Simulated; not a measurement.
**C₇H₈F₂OSn: one molecule under many settings**

How do the results and run time of C₇H₈F₂OSn respond when the settings are drawn wide?

Computed with an electronic-structure code, Gaussian basis. Level: the settings change from run to run.

## 1. The relaxed structure

An earlier PBE0-D4 in a triple-zeta def2 set relaxation fixed the geometry. Sn takes a core potential in def2 sets; no spin-orbit term is included.

SMILES `C[O][Sn]([F])([F])[c]1ccccc1`, 19 atoms, charge 0, spin multiplicity 1.

Atoms are counted from 1 here; the program's logs count them from 0.

Bond lengths: C1–O2 1.416 Å, C1–H12 1.093 Å, C1–H13 1.095 Å, C1–H14 1.095 Å, O2–Sn3 1.933 Å, Sn3–F4 1.913 Å, Sn3–F5 1.912 Å, Sn3–C6 2.093 Å, C6–C7 1.392 Å, C6–C11 1.392 Å, C7–C8 1.387 Å, C7–H15 1.084 Å, C8–C9 1.387 Å, C8–H16 1.084 Å, C9–C10 1.387 Å, C9–H17 1.084 Å, C10–C11 1.387 Å, C10–H18 1.084 Å and more. Angles: O2–C1–H12 107.4°, O2–C1–H13 111.7°, O2–C1–H14 112.1°, H12–C1–H13 108.4°, H12–C1–H14 108.4°, H13–C1–H14 108.7°, C1–O2–Sn3 121.3°, O2–Sn3–F4 108.7°, O2–Sn3–F5 104.5°, O2–Sn3–C6 115.8°, F4–Sn3–F5 102.0°, F4–Sn3–C6 109.3°, F5–Sn3–C6 115.5°, Sn3–C6–C7 120.9°, Sn3–C6–C11 118.7°, C7–C6–C11 120.4°, C6–C7–C8 119.6°, C6–C7–H15 120.9° and more.

## 2. BHLYP/def2-mTZVP

Options: unrestricted orbitals, relativity set to none.

in.yaml reads:

```yaml
crystal:
  periodic: [false, false, false]
  atoms:
    - {symbol: C, position_ang: [1.835829, 2.177516, -2.839163]}
    - {symbol: O, position_ang: [1.534640, 1.194747, -1.865245]}
    - {symbol: Sn, position_ang: [-0.235598, 1.046764, -1.103189]}
    - {symbol: F, position_ang: [-1.466375, 0.592627, -2.495725]}
    - {symbol: F, position_ang: [-0.735611, 2.847934, -0.701386]}
    - {symbol: C, position_ang: [-0.437527, -0.316904, 0.472291]}
    - {symbol: C, position_ang: [0.492672, -0.356988, 1.506719]}
    - {symbol: C, position_ang: [0.332847, -1.271459, 2.536568]}
    - {symbol: C, position_ang: [-0.748354, -2.140542, 2.533011]}
    - {symbol: C, position_ang: [-1.672976, -2.101528, 1.500182]}
    - {symbol: C, position_ang: [-1.521131, -1.190373, 0.465631]}
    - {symbol: H, position_ang: [2.911996, 2.137121, -3.023315]}
    - {symbol: H, position_ang: [1.316700, 1.983401, -3.783853]}
    - {symbol: H, position_ang: [1.580420, 3.186666, -2.499837]}
    - {symbol: H, position_ang: [1.343570, 0.314967, 1.516717]}
    - {symbol: H, position_ang: [1.056003, -1.304897, 3.343060]}
    - {symbol: H, position_ang: [-0.869928, -2.853811, 3.340075]}
    - {symbol: H, position_ang: [-2.515854, -2.782748, 1.497140]}
    - {symbol: H, position_ang: [-2.243021, -1.166791, -0.343282]}
basis:
  gaussian: {orbitals: def2-mTZVP}
magnetization: {spin_polarized: true, initial_magnetization: 0}
hamiltonian: {xc: {name: BHLYP}, pseudopotentials: {relativity: none}}
output: {forces: true}
```

Launch:

```
> dft run in.yaml --threads 4 --pin off --events-out ev --progress --plain --max-ram 41984MiB --backend cpu
```

Output, cut to the lines that bear on the results:

```text
Functional definition: BHLYP
  name "BHLYP"
  cite "Becke, J. Chem. Phys. 98, 1372 (1993) doi:10.1063/1.464304"
  cite "Becke, Phys. Rev. A 38, 3098 (1988) doi:10.1103/PhysRevA.38.3098"
  cite "Lee, Yang & Parr, Phys. Rev. B 37, 785 (1988) doi:10.1103/PhysRevB.37.785"
[...]
2455 factors; integrals over basis functions are off by at most 1.2e-3 eV
[...]
mean field -20698.87285405 eV, -760.6695471864 hartree, gradient 2.8e-5 eV, S^2 0.000000; 0 other end points of the search recorded, 0 dependent functions left out
[...]
reference -20698.87311481 eV, -760.6695567691 hartree; 49, 49 occupied and 206, 206 virtual orbitals, 2455 factors
Total energy: -20698.87311481 eV, -760.6695567691 hartree
Atom 0 at     1.835829     2.177516    -2.839163 Å, force     0.165336     0.167337    -0.203014 eV/Å
Atom 1 at     1.534640     1.194747    -1.865245 Å, force    -0.065065     0.126228    -0.084665 eV/Å
Atom 2 at    -0.235598     1.046764    -1.103189 Å, force     0.152640    -0.109441     0.049294 eV/Å
Atom 3 at    -1.466375     0.592627    -2.495725 Å, force    -0.082225    -0.009738    -0.069457 eV/Å
Atom 4 at    -0.735611     2.847934    -0.701386 Å, force    -0.043174     0.108130     0.010571 eV/Å
Atom 5 at    -0.437527    -0.316904     0.472291 Å, force    -0.040238    -0.113144     0.134510 eV/Å
Atom 6 at     0.492672    -0.356988     1.506719 Å, force    -0.006498    -0.030755     0.044374 eV/Å
Atom 7 at     0.332847    -1.271459     2.536568 Å, force     0.053802     0.011548     0.036467 eV/Å
Atom 8 at    -0.748354    -2.140542     2.533011 Å, force    -0.008427    -0.025075     0.023467 eV/Å
Atom 9 at    -1.672976    -2.101528     1.500182 Å, force    -0.053885    -0.036694    -0.010042 eV/Å
Atom 10 at    -1.521131    -1.190373     0.465631 Å, force    -0.000921    -0.033570     0.024777 eV/Å
Atom 11 at     2.911996     2.137121    -3.023315 Å, force    -0.332620     0.022674     0.046066 eV/Å
Atom 12 at     1.316700     1.983401    -3.783853 Å, force     0.155136     0.048662     0.298052 eV/Å
Atom 13 at     1.580420     3.186666    -2.499837 Å, force     0.075708    -0.316379    -0.091471 eV/Å
Atom 14 at     1.343570     0.314967     1.516717 Å, force    -0.251790    -0.212258     0.008135 eV/Å
Atom 15 at     1.056003    -1.304897     3.343060 Å, force    -0.220449     0.005982    -0.239343 eV/Å
Atom 16 at    -0.869928    -2.853811     3.340075 Å, force     0.036740     0.215886    -0.245020 eV/Å
Atom 17 at    -2.515854    -2.782748     1.497140 Å, force     0.255921     0.202803     0.007210 eV/Å
Atom 18 at    -2.243021    -1.166791    -0.343282 Å, force     0.210010    -0.022195     0.260088 eV/Å
Dipole moment:     0.255590    -0.554054     0.589720 e Å
```

It took 26 s on 4 threads, shared host; peak memory 1.4 GiB.

Largest force 0.340 eV/Å, dipole 4.08 D, ⟨S²⟩ 0.000.

## 3. PBE-QIDH/ANO-RCC-VTZP

Changes to in.yaml since step 2:

```diff
@@ -23,5 +23,4 @@
 basis:
-  gaussian: {orbitals: def2-mTZVP}
-magnetization: {spin_polarized: true, initial_magnetization: 0}
-hamiltonian: {xc: {name: BHLYP}, pseudopotentials: {relativity: none}}
+  gaussian: {orbitals: ANO-RCC-VTZP}
+hamiltonian: {xc: {name: PBE-QIDH}}
 output: {forces: true}
```

Launch:

```
> dft run in.yaml --threads 4 --pin off --events-out ev --progress --plain --max-ram 41984MiB --backend cuda --devices 0, --max-vram 37GiB
```

Output, cut to the lines that bear on the results:

```text
Functional definition: PBE-QIDH
  name "PBE-QIDH"
  cite "Brémond, Sancho-García, Pérez-Jiménez & Adamo, J. Chem. Phys. 141, 031101 (2014) doi:10.1063/1.4890314"
  cite "Perdew, Burke & Ernzerhof, Phys. Rev. Lett. 77, 3865 (1996) doi:10.1103/PhysRevLett.77.3865"
[...]
2960 factors; integrals over basis functions are off by at most 1.2e-3 eV
[...]
mean field -182891.87872026 eV, -6721.1525744017 hartree, gradient 7.3e-6 eV, S^2 0.000000; 0 other end points of the search recorded, 0 dependent functions left out
28 core orbitals not correlated: weight in the atoms' cores, before any rotation towards them, 1.000 or more for the frozen orbitals, at most 0.000 for the correlated occupied ones
reference -182891.87875516 eV, -6721.1525756843 hartree; 35, 35 occupied and 417, 417 virtual orbitals, 2960 factors
second order -72.92883053 eV of doubles, -0.00000000 eV of singles
[...]
Atom 9 at    -1.672976    -2.101528     1.500182 Å, force    -0.055705    -0.044694    -0.002180 eV/Å
Atom 10 at    -1.521131    -1.190373     0.465631 Å, force    -0.056836    -0.010086    -0.053143 eV/Å
Atom 11 at     2.911996     2.137121    -3.023315 Å, force    -0.224451    -0.002213     0.048984 eV/Å
Atom 12 at     1.316700     1.983401    -3.783853 Å, force     0.088061     0.015800     0.205629 eV/Å
Atom 13 at     1.580420     3.186666    -2.499837 Å, force     0.034425    -0.207146    -0.040681 eV/Å
Atom 14 at     1.343570     0.314967     1.516717 Å, force    -0.147154    -0.115464    -0.005476 eV/Å
Atom 15 at     1.056003    -1.304897     3.343060 Å, force    -0.130715     0.005476    -0.145217 eV/Å
Atom 16 at    -0.869928    -2.853811     3.340075 Å, force     0.022181     0.129605    -0.147491 eV/Å
Atom 17 at    -2.515854    -2.782748     1.497140 Å, force     0.152526     0.123401     0.001175 eV/Å
Atom 18 at    -2.243021    -1.166791    -0.343282 Å, force     0.124501    -0.000389     0.135664 eV/Å
Dipole moment:     0.243394    -0.548686     0.586089 e Å
```

Wall time 30 s (1 × H100 (card shared with other runs) with 4 threads, shared host); peak host memory 5.6 GiB.

Largest force 0.381 eV/Å, dipole 4.03 D.

## 4. PBEsol/def2-mTZVPP

This run has atoms shaken by 0.08 Å, high accuracy.

in.yaml reads:

```yaml
crystal:
  periodic: [false, false, false]
  atoms:
    - {symbol: C, position_ang: [1.766019, 2.116351, -2.802064]}
    - {symbol: O, position_ang: [1.475359, 1.177715, -1.893779]}
    - {symbol: Sn, position_ang: [-0.321035, 1.027508, -1.159405]}
    - {symbol: F, position_ang: [-1.474512, 0.587243, -2.360103]}
    - {symbol: F, position_ang: [-0.774570, 2.756558, -0.675816]}
    - {symbol: C, position_ang: [-0.349133, -0.259777, 0.407656]}
    - {symbol: C, position_ang: [0.454685, -0.333591, 1.445704]}
    - {symbol: C, position_ang: [0.413410, -1.237268, 2.404338]}
    - {symbol: C, position_ang: [-0.688760, -2.303785, 2.473081]}
    - {symbol: C, position_ang: [-1.619004, -2.040972, 1.579500]}
    - {symbol: C, position_ang: [-1.712322, -1.189014, 0.361956]}
    - {symbol: H, position_ang: [2.974970, 2.178618, -2.957524]}
    - {symbol: H, position_ang: [1.394561, 2.059048, -3.880831]}
    - {symbol: H, position_ang: [1.671066, 3.172943, -2.448892]}
    - {symbol: H, position_ang: [1.232390, 0.379767, 1.429426]}
    - {symbol: H, position_ang: [0.957930, -1.284759, 3.299052]}
    - {symbol: H, position_ang: [-0.846093, -3.004180, 3.287786]}
    - {symbol: H, position_ang: [-2.453134, -2.945495, 1.446087]}
    - {symbol: H, position_ang: [-2.156005, -1.304571, -0.258189]}
basis:
  gaussian: {orbitals: def2-mTZVPP}
hamiltonian: {xc: {name: PBEsol}}
accuracy: high
output: {forces: true}
```

Launch:

```
> dft run in.yaml --threads 4 --pin off --events-out ev --progress --plain --max-ram 41984MiB --backend cpu
```

Output, cut to the lines that bear on the results:

```text
Functional definition: PBEsol
  name "PBEsol"
  cite "Perdew et al., Phys. Rev. Lett. 100, 136406 (2008) doi:10.1103/PhysRevLett.100.136406"
  cite "Perdew, Burke & Ernzerhof, Phys. Rev. Lett. 77, 3865 (1996) doi:10.1103/PhysRevLett.77.3865"
  parent pbesol
[...]
6128 factors; integrals over basis functions are off by at most 1.4e-7 eV
[...]
mean field -20623.45772990 eV, -757.8980924921 hartree, gradient 3.2e-8 eV, S^2 0.000000; 0 other end points of the search recorded, 0 dependent functions left out
[...]
reference -20623.45773607 eV, -757.8980927189 hartree; 49, 49 occupied and 232, 232 virtual orbitals, 6128 factors
Total energy: -20623.45773607 eV, -757.8980927189 hartree
Atom 0 at     1.766019     2.116351    -2.802064 Å, force     3.963186     2.947433    -2.456626 eV/Å
Atom 1 at     1.475359     1.177715    -1.893779 Å, force    -0.153283    -1.635419     0.733664 eV/Å
[...]
Atom 9 at    -1.619004    -2.040972     1.579500 Å, force    -6.329485    -2.701325    -6.391445 eV/Å
Atom 10 at    -1.712322    -1.189014     0.361956 Å, force    24.149568     5.401686    28.450673 eV/Å
Atom 11 at     2.974970     2.178618    -2.957524 Å, force    -2.073409    -0.637831     0.183491 eV/Å
Atom 12 at     1.394561     2.059048    -3.880831 Å, force    -0.194066    -0.355855     1.043537 eV/Å
Atom 13 at     1.671066     3.172943    -2.448892 Å, force    -0.742743    -0.172238    -0.017525 eV/Å
Atom 14 at     1.232390     0.379767     1.429426 Å, force     1.406902     1.011395     0.402360 eV/Å
Atom 15 at     0.957930    -1.284759     3.299052 Å, force     1.760498     0.453596     1.062058 eV/Å
Atom 16 at    -0.846093    -3.004180     3.287786 Å, force     0.409660    -0.202548     0.096975 eV/Å
Atom 17 at    -2.453134    -2.945495     1.446087 Å, force     1.380594     2.168495     0.730201 eV/Å
Atom 18 at    -2.156005    -1.304571    -0.258189 Å, force   -17.813694    -4.217994   -24.118074 eV/Å
Dipole moment:     0.069111    -0.523506     0.458768 e Å
```

Run time: 41 s. Hardware: 4 threads, shared host; peak memory 2.5 GiB.

Largest force 37.707 eV/Å, dipole 3.36 D.

## 5. rPW86-PBE/def2-mTZVPP

Set apart from the defaults: high accuracy.

in.yaml reads:

```yaml
crystal:
  periodic: [false, false, false]
  atoms:
    - {symbol: C, position_ang: [1.835829, 2.177516, -2.839163]}
    - {symbol: O, position_ang: [1.534640, 1.194747, -1.865245]}
    - {symbol: Sn, position_ang: [-0.235598, 1.046764, -1.103189]}
    - {symbol: F, position_ang: [-1.466375, 0.592627, -2.495725]}
    - {symbol: F, position_ang: [-0.735611, 2.847934, -0.701386]}
    - {symbol: C, position_ang: [-0.437527, -0.316904, 0.472291]}
    - {symbol: C, position_ang: [0.492672, -0.356988, 1.506719]}
    - {symbol: C, position_ang: [0.332847, -1.271459, 2.536568]}
    - {symbol: C, position_ang: [-0.748354, -2.140542, 2.533011]}
    - {symbol: C, position_ang: [-1.672976, -2.101528, 1.500182]}
    - {symbol: C, position_ang: [-1.521131, -1.190373, 0.465631]}
    - {symbol: H, position_ang: [2.911996, 2.137121, -3.023315]}
    - {symbol: H, position_ang: [1.316700, 1.983401, -3.783853]}
    - {symbol: H, position_ang: [1.580420, 3.186666, -2.499837]}
    - {symbol: H, position_ang: [1.343570, 0.314967, 1.516717]}
    - {symbol: H, position_ang: [1.056003, -1.304897, 3.343060]}
    - {symbol: H, position_ang: [-0.869928, -2.853811, 3.340075]}
    - {symbol: H, position_ang: [-2.515854, -2.782748, 1.497140]}
    - {symbol: H, position_ang: [-2.243021, -1.166791, -0.343282]}
basis:
  gaussian: {orbitals: def2-mTZVPP}
hamiltonian: {xc: {name: rPW86-PBE}}
accuracy: high
output: {forces: true}
```

Launched as before.

Output, cut to the lines that bear on the results:

```text
Functional definition: rPW86-PBE
  name "rPW86-PBE"
  cite "Murray, Lee & Langreth, J. Chem. Theory Comput. 5, 2754 (2009) doi:10.1021/ct900365q"
  cite "Perdew, Burke & Ernzerhof, Phys. Rev. Lett. 77, 3865 (1996) doi:10.1103/PhysRevLett.77.3865"
  parent pbe
[...]
6138 factors; integrals over basis functions are off by at most 1.3e-7 eV
[...]
mean field -20743.99585959 eV, -762.3277870544 hartree, gradient 6.4e-8 eV, S^2 0.000000; 0 other end points of the search recorded, 0 dependent functions left out
[...]
reference -20743.99588013 eV, -762.3277878093 hartree; 49, 49 occupied and 232, 232 virtual orbitals, 6138 factors
Total energy: -20743.99588013 eV, -762.3277878093 hartree
Atom 0 at     1.835829     2.177516    -2.839163 Å, force     0.130678     0.480446    -0.474389 eV/Å
Atom 1 at     1.534640     1.194747    -1.865245 Å, force     1.086362    -0.543254     0.095903 eV/Å
[...]
Atom 9 at    -1.672976    -2.101528     1.500182 Å, force    -0.305216    -0.252608     0.015970 eV/Å
Atom 10 at    -1.521131    -1.190373     0.465631 Å, force    -0.256798     0.018414    -0.309396 eV/Å
Atom 11 at     2.911996     2.137121    -3.023315 Å, force     0.186855    -0.007415    -0.032494 eV/Å
Atom 12 at     1.316700     1.983401    -3.783853 Å, force    -0.071321    -0.014069    -0.176976 eV/Å
Atom 13 at     1.580420     3.186666    -2.499837 Å, force    -0.025824     0.184155     0.036839 eV/Å
Atom 14 at     1.343570     0.314967     1.516717 Å, force     0.143980     0.109694     0.012069 eV/Å
Atom 15 at     1.056003    -1.304897     3.343060 Å, force     0.122378    -0.004691     0.134312 eV/Å
Atom 16 at    -0.869928    -2.853811     3.340075 Å, force    -0.020008    -0.117531     0.132671 eV/Å
Atom 17 at    -2.515854    -2.782748     1.497140 Å, force    -0.141753    -0.112808    -0.001748 eV/Å
Atom 18 at    -2.243021    -1.166791    -0.343282 Å, force    -0.125582    -0.004465    -0.127852 eV/Å
Dipole moment:     0.234738    -0.508097     0.541132 e Å
```

Run time: 59 s. Hardware: 4 threads, shared host; peak memory 2.8 GiB.

Largest force 1.485 eV/Å, dipole 3.74 D.

## 6. B2PLYP/def2-SVP

Changes to in.yaml since step 5:

```diff
@@ -23,5 +23,4 @@
 basis:
-  gaussian: {orbitals: def2-mTZVPP}
-hamiltonian: {xc: {name: rPW86-PBE}}
-accuracy: high
+  gaussian: {orbitals: def2-SVP}
+hamiltonian: {xc: {name: B2PLYP}}
 output: {forces: true}
```

The command is unchanged.

Output, cut to the lines that bear on the results:

```text
Functional definition: B2PLYP
  name "B2PLYP"
  cite "Grimme, J. Chem. Phys. 124, 034108 (2006) doi:10.1063/1.2148954"
  cite "Becke, Phys. Rev. A 38, 3098 (1988) doi:10.1103/PhysRevA.38.3098"
  cite "Lee, Yang & Parr, Phys. Rev. B 37, 785 (1988) doi:10.1103/PhysRevB.37.785"
[...]
2153 factors; integrals over basis functions are off by at most 1.6e-3 eV
[...]
mean field -20656.07153865 eV, -759.0966278572 hartree, gradient 5.7e-6 eV, S^2 0.000000; 0 other end points of the search recorded, 0 dependent functions left out
14 core orbitals not correlated: weight in the atoms' cores, before any rotation towards them, 1.000 or more for the frozen orbitals, at most 0.000 for the correlated occupied ones
reference -20656.07175792 eV, -759.0966359153 hartree; 35, 35 occupied and 157, 157 virtual orbitals, 2153 factors
second order -52.84864330 eV of doubles, -0.00000000 eV of singles
[...]
Atom 9 at    -1.672976    -2.101528     1.500182 Å, force    -0.259185    -0.194903    -0.006753 eV/Å
Atom 10 at    -1.521131    -1.190373     0.465631 Å, force    -0.232249    -0.027934    -0.234939 eV/Å
Atom 11 at     2.911996     2.137121    -3.023315 Å, force     0.240358     0.030151    -0.082118 eV/Å
Atom 12 at     1.316700     1.983401    -3.783853 Å, force    -0.111162    -0.010467    -0.240380 eV/Å
Atom 13 at     1.580420     3.186666    -2.499837 Å, force    -0.063508     0.249708     0.048893 eV/Å
Atom 14 at     1.343570     0.314967     1.516717 Å, force     0.222522     0.170634     0.001524 eV/Å
Atom 15 at     1.056003    -1.304897     3.343060 Å, force     0.189064    -0.012127     0.214853 eV/Å
Atom 16 at    -0.869928    -2.853811     3.340075 Å, force    -0.031614    -0.186421     0.209697 eV/Å
Atom 17 at    -2.515854    -2.782748     1.497140 Å, force    -0.221390    -0.181085     0.002403 eV/Å
Atom 18 at    -2.243021    -1.166791    -0.343282 Å, force    -0.181375     0.006918    -0.207456 eV/Å
Dipole moment:     0.222266    -0.487340     0.526452 e Å
```

Run time: 38 s. Hardware: 4 threads, shared host; peak memory 0.88 GiB.

Largest force 0.723 eV/Å, dipole 3.61 D.

## 7. PBE0/def2-TZVPP

Set apart from the defaults: D4 dispersion.

Changes to in.yaml since step 6:

```diff
@@ -23,4 +23,4 @@
 basis:
-  gaussian: {orbitals: def2-SVP}
-hamiltonian: {xc: {name: B2PLYP}}
+  gaussian: {orbitals: def2-TZVPP}
+hamiltonian: {xc: {name: PBE0}, dispersion: d4}
 output: {forces: true}
```

Launch:

```
> dft run in.yaml --threads 4 --pin off --events-out ev --progress --plain --max-ram 41984MiB --backend cuda --devices 0, --max-vram 37GiB
```

Output, cut to the lines that bear on the results:

```text
Functional definition: PBE0
  name "PBE0"
  cite "Adamo & Barone, J. Chem. Phys. 110, 6158 (1999) doi:10.1063/1.478522"
  cite "Perdew, Burke & Ernzerhof, Phys. Rev. Lett. 77, 3865 (1996) doi:10.1103/PhysRevLett.77.3865"
  parent pbe
[...]
2656 factors; their error is unknown
[...]
mean field -20693.51424730 eV, -760.4726220206 hartree, gradient 1.1e-5 eV, S^2 0.000000; 0 other end points of the search recorded, 0 dependent functions left out
[...]
reference -20693.51429610 eV, -760.4726238139 hartree; 49, 49 occupied and 423, 423 virtual orbitals, 2656 factors
Total energy: -20694.00359896 eV, -760.4906053624 hartree
Atom 0 at     1.835829     2.177516    -2.839163 Å, force     0.002489     0.007161    -0.010397 eV/Å
Atom 1 at     1.534640     1.194747    -1.865245 Å, force     0.004376     0.004804    -0.007031 eV/Å
[...]
Atom 9 at    -1.672976    -2.101528     1.500182 Å, force    -0.016591    -0.014065     0.000388 eV/Å
Atom 10 at    -1.521131    -1.190373     0.465631 Å, force    -0.013607     0.000469    -0.017790 eV/Å
Atom 11 at     2.911996     2.137121    -3.023315 Å, force    -0.025081     0.002958     0.002626 eV/Å
Atom 12 at     1.316700     1.983401    -3.783853 Å, force     0.013971     0.005555     0.021953 eV/Å
Atom 13 at     1.580420     3.186666    -2.499837 Å, force     0.006487    -0.021210    -0.008556 eV/Å
Atom 14 at     1.343570     0.314967     1.516717 Å, force    -0.016857    -0.014815    -0.000592 eV/Å
Atom 15 at     1.056003    -1.304897     3.343060 Å, force    -0.014232     0.000571    -0.016133 eV/Å
Atom 16 at    -0.869928    -2.853811     3.340075 Å, force     0.002651     0.014753    -0.017001 eV/Å
Atom 17 at    -2.515854    -2.782748     1.497140 Å, force     0.017009     0.014006     0.000377 eV/Å
Atom 18 at    -2.243021    -1.166791    -0.343282 Å, force     0.014410    -0.000316     0.017332 eV/Å
Dipole moment:     0.233344    -0.534577     0.571885 e Å
```

Wall time 4.7 s (1 × H100 (card shared with other runs) with 4 threads, shared host); peak host memory 1.2 GiB.

Largest force 0.027 eV/Å, dipole 3.92 D.

(Continued in part 2 of 2.)

Hardware for the timed runs behind this: 4 threads (processor not recorded), plus one NVIDIA H100 GPU for 2 of the runs. Some GPUs were shared with other jobs. The program was a development build.
